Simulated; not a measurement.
# Nb3I8: from the listed structure to its properties, part 2 of 2

Aim: for Nb3I8, find the equilibrium cell.

DFT PBEsol, scalar-relativistic, plane waves, PAW.

## 4. Full relaxation

Input file input.yaml:

```yaml
crystal:
  lattice:
    - [3.7690542422, 2.1760644813, 13.9241834687]
    - [-3.7690542422, 2.1760644813, 13.9241834687]
    - [0.0, -4.3521289626, 13.9241834687]
  atoms:
    - { symbol: Nb, position: [0.5474524727, 0.1528693364, 0.5474524727] }
    - { symbol: Nb, position: [0.5474524727, 0.5474524727, 0.1528693364] }
    - { symbol: Nb, position: [0.1528693364, 0.5474524727, 0.5474524727] }
    - { symbol: Nb, position: [0.4525475273, 0.8471306636, 0.4525475273] }
    - { symbol: Nb, position: [0.8471306636, 0.4525475273, 0.4525475273] }
    - { symbol: Nb, position: [0.4525475273, 0.4525475273, 0.8471306636] }
    - { symbol: I, position: [0.2165720875, 0.2165720875, 0.2165720875] }
    - { symbol: I, position: [0.7834279125, 0.7834279125, 0.7834279125] }
    - { symbol: I, position: [0.3651694596, 0.3651694596, 0.3651694596] }
    - { symbol: I, position: [0.6348305404, 0.6348305404, 0.6348305404] }
    - { symbol: I, position: [0.8833037226, 0.3723956126, 0.8833037226] }
    - { symbol: I, position: [0.8833037226, 0.8833037226, 0.3723956126] }
    - { symbol: I, position: [0.3723956126, 0.8833037226, 0.8833037226] }
    - { symbol: I, position: [0.1166962774, 0.6276043874, 0.1166962774] }
    - { symbol: I, position: [0.6276043874, 0.1166962774, 0.1166962774] }
    - { symbol: I, position: [0.1166962774, 0.1166962774, 0.6276043874] }
    - { symbol: I, position: [0.2939493348, 0.7945032149, 0.2939493348] }
    - { symbol: I, position: [0.2939493348, 0.2939493348, 0.7945032149] }
    - { symbol: I, position: [0.7945032149, 0.2939493348, 0.2939493348] }
    - { symbol: I, position: [0.7060506652, 0.2054967851, 0.7060506652] }
    - { symbol: I, position: [0.2054967851, 0.7060506652, 0.7060506652] }
    - { symbol: I, position: [0.7060506652, 0.7060506652, 0.2054967851] }
basis:
  ecutwfc: 420
kpoints:
  mp_grid: { grid: [6, 6, 6] }
hamiltonian:
  xc: pbesol
scf:
  occupations: { method: gaussian, width: 0.01 }
output:
  forces: true
  stress: true
  eigenvalues: true
relax:
  adjacent_minimum: "off"
  f_tol: 0.005
  max_steps: 80
  cell: { stress_tol: 0.05 }
```

Run with:

```bash
$ dft run input.yaml --threads 8 --pin off --max-ram 22528MiB --backend cpu --events-out ev --progress --plain --runs-dir out
```

Output:

```text
Warning: RAYON_NUM_THREADS=8 ignored (pool sized by the plan → 8); use --threads N
basis.fft_grid_basis auto: the FFT boxes are laid along the combinations [[1, 0, -1], [0, 1, -1], [0, 0, 1]] of the cell's own vectors, 7.538, 7.538 and 14.588 Å long. The dense box has 54×54×100 points. Along the cell's own vectors, as sized, it would have 100×100×100, 3.43 times as many. Of the 12 symmetry operations that the crystal satisfies within crystal.symmetry.tolerance (time reversal apart; of a slab, those that keep its plane) the dense box along the cell's own vectors carries 12, and the one as laid loses 8 of those. basis.fft_grid_basis: typed keeps the cell's own vectors: state it where this run's energies or levels are differenced outside the engine with another run's, or held beside a run that keeps those vectors.
Engine: dft, aarch64-unknown-linux-gnu
Pseudopotentials: kind: paw
Pseudopotential: Nb, paw, valence charge 13, recommended cutoff 420 eV (normal), Nb.paw
Pseudopotential: I, paw, valence charge 17, recommended cutoff 420 eV (normal), I.paw
Functional definition: PBEsol
  exchange = pbesol_x
  correlation = pbesol_c
Crystal: 22 atoms, lattice volume = 685.212 Å³
Basis set: ecut = 420 eV, 13427 PW (Γ), FFT grids on a1−a3, a2−a3, a3, exchange–correlation on 108×108×200 points (8 copies of the dense FFT grid, shifted against one another)
Bands: 210, of which v1, the nominal top of the filled ones, is band 175 counted from 1 (174 counted from 0)
Symmetry: 12 space group operations
Space group: R-3m (ITA 166), of the structure as read, at distance tolerance 8.8e-5 Å
k-points: 32 of 216
Non-local potential: Nb, projectors of the file, l = 0: 3, l = 1: 2, l = 2: 2, l = 3: 1
Non-local potential: I, projectors of the file, l = 0: 2, l = 1: 2, l = 2: 2, l = 3: 2
PAW form: soft (Blöchl's): semilocal exchange-correlation on the pseudo side does not see the compensation charge
PAW frozen core: Nb, regenerated for the run's functional, and the local potential with it (the file was generated under x = pbe(κ = 0.804, μ = 0.2195149727645171), c = pbe(β = 0.06672455060314922))
PAW frozen core: I, regenerated for the run's functional, and the local potential with it (the file was generated under x = pbe(κ = 0.804, μ = 0.2195149727645171), c = pbe(β = 0.06672455060314922))
PAW one-centre angular grid: Nb, 590 points (default); XC on 64 Gauss nodes
PAW one-centre angular grid: I, 590 points (default); XC on 64 Gauss nodes
Initial density: superposition of atomic densities (neutral atoms: chi_scale 0, normalization atom), corrected by the library's trained network
Initial wavefunctions: pseudopotential atomic-orbital guess
Functional: x = pbesol(κ = 0.804, μ = 0.12345679012345678), c = pbesol(β = 0.046)
SCF iter   1: F=—  HF=-145901.886578 eV  |F-HF|=—  |Δ(HF+E_count)|=         —  Δρ=4.75e-3  dr2=1.61e-1  ethr=1.77e-3  ⟨swp⟩=6.1  Hψ=26096  notcnv=0  defer=321
preconditioner: auto → Resta (q_TF=auto, 2.439 Å⁻¹)  ε∞=5.0  [insulator: Δε(μ)=0.087 eV  Ē_g=8.429 eV  σ=0.010 eV  W_gap=1.00  n_scr=148 (ndim 8)  ℏωp=16.9 eV  f_vac=0.067  D(μ)=0.00/eV (n_scr^D=0)  ε∞_Penn≈5.0]
SCF iter   2: F=—  HF=-145901.859752 eV  |F-HF|=—  |Δ(HF+E_count)|=   2.68e-2  Δρ=2.52e-3  dr2=4.23e-2  ethr=4.60e-5  ⟨swp⟩=2.0  Hψ=10604  notcnv=0  defer=950
SCF iter   3: F=—  HF=-145901.856335 eV  |F-HF|=—  |Δ(HF+E_count)|=   3.42e-3  Δρ=5.78e-4  dr2=6.30e-3  ethr=1.21e-5  ⟨swp⟩=2.6  Hψ=8248  notcnv=0  defer=950
SCF iter   4: F=—  HF=-145901.855999 eV  |F-HF|=—  |Δ(HF+E_count)|=   3.36e-4  Δρ=2.37e-4  dr2=7.82e-4  ethr=1.80e-6  ⟨swp⟩=2.0  Hψ=7700  notcnv=0  defer=950
SCF iter   5: F=—  HF=-145901.856076 eV  |F-HF|=—  |Δ(HF+E_count)|=   7.64e-5  Δρ=9.53e-5  dr2=1.74e-4  ethr=2.23e-7  ⟨swp⟩=2.0  Hψ=8268  notcnv=0  defer=950
SCF iter   6: F=—  HF=-145901.856107 eV  |F-HF|=—  |Δ(HF+E_count)|=   3.16e-5  Δρ=3.68e-5  dr2=3.09e-5  ethr=4.98e-8  ⟨swp⟩=2.0  Hψ=7949  notcnv=0  defer=950
SCF iter   7: F=—  HF=-145901.856167 eV  |F-HF|=—  |Δ(HF+E_count)|=   5.99e-5  Δρ=1.24e-5  dr2=2.01e-6  ethr=8.82e-9  ⟨swp⟩=2.0  Hψ=8576  notcnv=0  defer=950
SCF iter   8: F=—  HF=-145901.856169 eV  |F-HF|=—  |Δ(HF+E_count)|=   1.54e-6  Δρ=4.04e-6  dr2=1.50e-7  ethr=5.76e-10  ⟨swp⟩=2.0  Hψ=10376  notcnv=0  defer=950
SCF iter   9: F=-145901.856169 eV  HF=-145901.856169 eV  |F-HF|=1.04e-8  |Δ(HF+E_count)|=   1.15e-7  Δρ=1.24e-6  dr2=1.55e-8  ethr=2.86e-11  ⟨swp⟩=14.6  Hψ=36266  notcnv=0
SCF 1 converged in 9 iterations: F = -145901.856169 eV  dr2 = 1.55e-8
relax step   1: F+E_penalty+E_count = -145901.85616879 eV  Δ(F+E_penalty+E_count) = +0.000e0 eV  max|allowed force component| = 3.627e-2 eV/Å  Δτ_max = 0.0000 Å  P = +0.033 GPa  Ω = 685.212 Å³  (9 SCF iters, dr2 threshold 1.00e-7 eV, accepted)
[... 15 lines left out ...]
relax step   2: F+E_penalty+E_count = -145901.85058508 eV  Δ(F+E_penalty+E_count) = +5.584e-3 eV  max|allowed force component| = 6.658e-2 eV/Å  Δτ_max = 0.0390 Å  P = +0.014 GPa  Ω = 686.972 Å³  energy of the carried Pulay correction = -2.593e-4 eV  (8 SCF iters, dr2 threshold 8.22e-8 eV, rejected (line search))
[... 15 lines left out ...]
relax step   3: F+E_penalty+E_count = -145901.85693870 eV  Δ(F+E_penalty+E_count) = -7.699e-4 eV  max|allowed force component| = 1.111e-2 eV/Å  Δτ_max = 0.0123 Å  P = +0.015 GPa  Ω = 686.461 Å³  energy of the carried Pulay correction = -1.841e-4 eV  (10 SCF iters, accepted)
[... 11 lines left out ...]
relax step   4: F+E_penalty+E_count = -145901.85698513 eV  Δ(F+E_penalty+E_count) = -4.643e-5 eV  max|allowed force component| = 8.551e-3 eV/Å  Δτ_max = 0.0028 Å  P = +0.007 GPa  Ω = 686.731 Å³  energy of the carried Pulay correction = -2.239e-4 eV  (7 SCF iters, dr2 threshold 7.71e-9 eV, accepted)
[... 10 lines left out ...]
relax step   5: F+E_penalty+E_count = -145901.85702427 eV  Δ(F+E_penalty+E_count) = -3.913e-5 eV  max|allowed force component| = 2.109e-3 eV/Å  Δτ_max = 0.0011 Å  P = +0.003 GPa  Ω = 686.785 Å³  energy of the carried Pulay correction = -2.319e-4 eV  (6 SCF iters, dr2 threshold 4.57e-9 eV, accepted)
[... 10 lines left out ...]
relax step   6: F+E_penalty+E_count = -145901.85725087 eV  Δ(F+E_penalty+E_count) = -2.266e-4 eV  max|allowed force component| = 2.105e-3 eV/Å  Δτ_max = 0.0000 Å  P = +0.003 GPa  Ω = 686.785 Å³  stress off target by 5.35e-3 GPa  SCF on the basis re-selected at this cell (its energy is not comparable with the rows above)  (7 SCF iters)
basis re-selected at this cell: Δ(F+E_penalty+E_count) = -2.266e-4 eV, ΔP = -0.000 GPa vs the last step (what re-selecting the basis moved, of the pressure what is left beyond the Pulay correction that the steps carried, after the strain that the cell walked since its last selection, with what the two solves' SCF thresholds leave and, on support functions, any second-order correction that the steps lacked; it is no measure of the basis error at this ecutwfc). This SCF's stress stands 5.35e-3 GPa from its target on what of the cell is left free (relax.cell.stress_tol is 5.00e-2 GPa) and its largest allowed force component is 2.10e-3 eV/Å (relax.f_tol is 5.00e-3 eV/Å): within both
SCF converged after 7 iterations
Free energy (F): -145901.857251 eV
Harris-Foulkes:  -145901.857251 eV  (|F-HF|=8.73e-11)
Internal energy: -145901.857251 eV  (E = F + TS)
E sigma→0 (E₀):  -145901.857251 eV
Fermi energy:    9.736992 eV
--- Per-component energies (eV) ---
  E_band       = -6506.823083
  E_kinetic    = 5396.331460
  E_local      = -37776.835464  (includes V_loc(G=0)·N_el)
  E_nonlocal   = -688.021905
  E_hartree    = 18606.453366
  E_xc         = -3079.563547
  E_vxc        = -3327.864143  (∫ρ·V_xc dr)
  E_paw        = -93892.347906  (= ΣΔE_a)
  E_vpaw       = -7323.340519  (= ΣTr[D̂ρ^β])
  E_aug_tail   = 0.000194  (compensation charges beyond the density's cutoff)
  E_ewald      = -34475.599975
  E_core_change = 7.726527  (= ΣΔE_core)
  E_smearing   = -0.000000  (= −TS)
  E_closure    = -0.000000  (closes the sum)
  Σ components = -145901.857251   (vs F -145901.857251, Δ=0.00e0)
--- Forces (eV/Å), atoms counted from 1 ---
  atom   1  Nb     0.00182295    -0.00105248    -0.00131186
  atom   2  Nb     0.00000000     0.00210496    -0.00131186
  atom   3  Nb    -0.00182295    -0.00105248    -0.00131186
  atom   4  Nb    -0.00182295     0.00105248     0.00131186
  atom   5  Nb     0.00182295     0.00105248     0.00131186
  atom   6  Nb    -0.00000000    -0.00210496     0.00131186
  atom   7  I     -0.00000000    -0.00000000     0.00043704
  atom   8  I      0.00000000     0.00000000    -0.00043704
  atom   9  I      0.00000000    -0.00000000     0.00157756
  atom  10  I      0.00000000     0.00000000    -0.00157756
  atom  11  I      0.00019857    -0.00011464     0.00087575
  atom  12  I     -0.00000000     0.00022928     0.00087575
  atom  13  I     -0.00019857    -0.00011464     0.00087575
  atom  14  I     -0.00019857     0.00011464    -0.00087575
  atom  15  I      0.00019857     0.00011464    -0.00087575
  atom  16  I      0.00000000    -0.00022928    -0.00087575
  atom  17  I     -0.00050480     0.00029145     0.00023155
  atom  18  I      0.00000000    -0.00058289     0.00023155
  atom  19  I      0.00050480     0.00029145     0.00023155
  atom  20  I      0.00050480    -0.00029145    -0.00023155
  atom  21  I     -0.00050480    -0.00029145    -0.00023155
  atom  22  I     -0.00000000     0.00058289    -0.00023155
  max |Σ_I F_I| component: 8.67e-19 eV/Å
--- Stress (GPa, compression-positive) ---
        0.005351       0.000000      -0.000000
        0.000000       0.005351       0.000000
       -0.000000       0.000000      -0.002051
  P = ⅓ Tr σ = 0.0029 GPa (0.029 kbar)
--- Band table (eV; the first three rows and the last of 32) ---
  k-point 0: bands = ["-45.7004", "-45.7004", "-45.6495", "-45.6495", "-45.6495", "-45.6495", "-36.6874", "-36.6874", "-36.6868", "-36.6868", "-36.6868", "-36.6868", "-36.6551", "-36.6551", "-36.6551", "-36.6551", "-36.1313", "-36.1313", "-36.1313", "-36.1313", "-36.1218", "-36.1218", "-36.1216", "-36.1216", "-36.1210", "-36.1206", "-36.1119", "-36.1117", "-36.1113", "-36.1113", "-36.1112", "-36.1112", "-36.0874", "-36.0874", "-36.0873", "-36.0873", "-36.0714", "-36.0713", "-36.0573", "-36.0567", "-36.0549", "-36.0549", "-36.0547", "-36.0547", "-36.0471", "-36.0471", "-36.0470", "-36.0470", "-36.0452", "-36.0447", "-36.0369", "-36.0365", "-36.0359", "-36.0359", "-36.0357", "-36.0357", "-35.5862", "-35.5861", "-35.5855", "-35.5855", "-35.5855", "-35.5855", "-35.5840", "-35.5840", "-35.5839", "-35.5839", "-35.5828", "-35.5827", "-35.5347", "-35.5347", "-35.5347", "-35.5347", "-35.5323", "-35.5323", "-35.4947", "-35.4946", "-35.4923", "-35.4923", "-35.4922", "-35.4922", "-35.4894", "-35.4894", "-35.4884", "-35.4884", "-35.4884", "-35.4884", "-22.0153", "-22.0152", "-21.9046", "-21.9046", "-21.9046", "-21.9046", "-21.8994", "-21.8994", "-21.8398", "-21.8398", "-21.8398", "-21.8398", "-21.6763", "-21.6763", "-21.5440", "-21.5440", "-21.5440", "-21.5440", "-4.8831", "-4.6924", "-4.4479", "-4.2812", "-3.7265", "-3.7265", "-3.6943", "-3.6887", "-3.6013", "-3.6013", "-3.5016", "-3.4983", "-3.1225", "-3.1225", "-3.0788", "-3.0788", "3.5665", "3.5665", "3.6776", "3.6776", "3.7348", "4.0010", "4.0559", "4.3438", "4.3438", "4.4201", "4.5434", "4.5434", "4.6308", "4.8717", "4.9616", "5.0790", "5.3937", "5.3937", "5.7584", "5.7584", "6.2236", "6.3488", "6.3488", "6.3734", "6.4317", "6.4317", "6.4541", "6.6138", "6.6635", "6.6635", "6.7366", "6.7366", "6.7888", "6.7920", "6.7920", "6.9486", "7.1380", "7.1642", "7.1642", "7.8062", "7.8062", "7.8666", "7.8666", "7.9720", "8.2481", "8.4247", "8.6323", "8.6323", "8.6345", "8.6345", "8.8714", "8.8714", "8.9867", "8.9867", "9.4572", "9.9390", "10.6052", "10.6052", "10.6373", "10.6373", "10.9595", "11.0748", "11.2098", "11.2098", "11.4468", "11.4468", "11.6137", "11.7363", "11.7363", "11.7517", "11.7517", "11.7932", "11.9797", "11.9797", "12.0446", "12.0446", "12.2724", "12.5430", "13.0017", "13.3085", "13.3085", "13.3155", "13.6230", "13.7602", "13.7602", "14.1795", "14.1795", "14.4716", "14.5133", "14.6002"]
[... 3 lines left out ...]
--- Relaxed structure (5 steps of the walk, 4 accepted, 1 SCFs on fresh bases) ---
  F+E_penalty+E_count = -145901.85725087 eV   max|allowed force component| = 2.105e-3 eV/Å   (the final SCF, on the basis selected at the relaxed cell)
  cell:  # Å, volume = 686.7853 Å³
    - [3.7688944194472254, 2.175972207615133, 13.957331756518983]
    - [-3.7688944194472254, 2.175972207615133, 13.957331756518983]
    - [8.2389041389323e-35, -4.3519444152302675, 13.957331756518983]
  atoms:
    - { symbol: Nb, position: [0.5476199487567459, 0.15315044227793845, 0.5476199487567459] }
    - { symbol: Nb, position: [0.5476199487567459, 0.5476199487567459, 0.15315044227793828] }
    - { symbol: Nb, position: [0.15315044227793845, 0.5476199487567459, 0.5476199487567459] }
    - { symbol: Nb, position: [0.4523800512432543, 0.8468495577220618, 0.4523800512432543] }
    - { symbol: Nb, position: [0.8468495577220618, 0.4523800512432543, 0.4523800512432543] }
    - { symbol: Nb, position: [0.45238005124325426, 0.45238005124325426, 0.8468495577220619] }
    - { symbol: I, position: [0.21657870150561648, 0.21657870150561648, 0.21657870150561648] }
    - { symbol: I, position: [0.7834212984943837, 0.7834212984943837, 0.7834212984943837] }
    - { symbol: I, position: [0.36554262738056886, 0.36554262738056886, 0.36554262738056886] }
    - { symbol: I, position: [0.6344573726194312, 0.6344573726194312, 0.6344573726194312] }
    - { symbol: I, position: [0.8833194414173384, 0.37277046587967044, 0.8833194414173383] }
    - { symbol: I, position: [0.8833194414173384, 0.8833194414173384, 0.37277046587967044] }
    - { symbol: I, position: [0.37277046587967044, 0.8833194414173384, 0.8833194414173383] }
    - { symbol: I, position: [0.11668055858266213, 0.62722953412033, 0.11668055858266205] }
    - { symbol: I, position: [0.62722953412033, 0.11668055858266213, 0.11668055858266205] }
    - { symbol: I, position: [0.1166805585826621, 0.1166805585826621, 0.62722953412033] }
    - { symbol: I, position: [0.29425966608036036, 0.7943179206678472, 0.29425966608036025] }
    - { symbol: I, position: [0.2942596660803603, 0.2942596660803603, 0.7943179206678472] }
    - { symbol: I, position: [0.7943179206678472, 0.29425966608036036, 0.29425966608036025] }
    - { symbol: I, position: [0.70574033391964, 0.205682079332153, 0.7057403339196399] }
    - { symbol: I, position: [0.205682079332153, 0.70574033391964, 0.7057403339196399] }
    - { symbol: I, position: [0.70574033391964, 0.70574033391964, 0.20568207933215293] }
```

Wall time 5.5 min (8 threads of Arm Neoverse V1, shared host); peak memory 6.8 GiB.

Relaxation path:

| step | energy from step 1 (eV/cell) | largest force component (eV/Å) | pressure (GPa) | volume (Å³) |
| --- | --- | --- | --- | --- |
| 1 | 0.0000 | 0.0363 | 0.03 | 685.21 |
| 2 | 0.0056 | 0.0666 | 0.01 | 686.97 |
| 3 | -0.0008 | 0.0111 | 0.01 | 686.46 |
| 4 | -0.0008 | 0.0086 | 0.01 | 686.73 |
| 5 | -0.0009 | 0.0021 | 0.00 | 686.79 |
| 6 | -0.0011 | 0.0021 | 0.00 | 686.79 |

Step 1 is the start. Step 6 repeats the geometry before it on a plane-wave basis chosen anew for that cell, so its energy need not be comparable with the rows above. Step 2 was tried and not accepted.

|  | before | after | change |
| --- | --- | --- | --- |
| a (Å) | 14.588 | 14.620 | +0.2 % |
| b (Å) | 14.588 | 14.620 | +0.2 % |
| c (Å) | 14.588 | 14.620 | +0.2 % |
| α (°) | 29.95 | 29.88 | -0.2 % |
| β (°) | 29.95 | 29.88 | -0.2 % |
| γ (°) | 29.95 | 29.88 | -0.2 % |
| volume (Å³/atom) | 31.15 | 31.22 | +0.2 % |
| shortest distance (Å) | 2.728 | 2.727 | -0.1 % |
| space group (0.01 Å) | R-3m | R-3m | same |

The run keeps the 12 symmetry operations of the start, so it could not have lowered the symmetry.

## 5. Outcome

This closing draws on all 2 parts. Changes of volume or cell count from the first structure of part 1.

```
                                                               quantity                                                                        value
                                            relaxed cell (conventional)  a = 7.538 Å, b = 7.538 Å, c = 41.872 Å, α = 90.00°, β = 90.00°, γ = 120.00°
                                                   space group (0.01 Å)                                                               R-3m (No. 166)
                                                                 volume                                                                31.22 Å³/atom
formation energy (elements from runs with the same settings, not shown)                                                                -0.57 eV/atom
```

**Reading.** The relaxed volume is 1.3 % smaller than at the start. The start is a reported cell, which holds thermal expansion that this zero-temperature run lacks. A measured lattice constant c of Nb3I8 is 41.715 Å (quoted in “Spectroscopic evidence of flat bands in breathing kagome semiconductor Nb3I8”, 2022, arxiv:2203.10547); the calculated 41.872 Å misses it by +0.4 %. That is the cell relaxed with PBEsol, without thermal expansion or zero-point motion. These runs have no spin-orbit coupling; with I it would split and shift bands.

The cell is layered and no dispersion term is used, so the spacing and stiffness across the layers are uncertain.
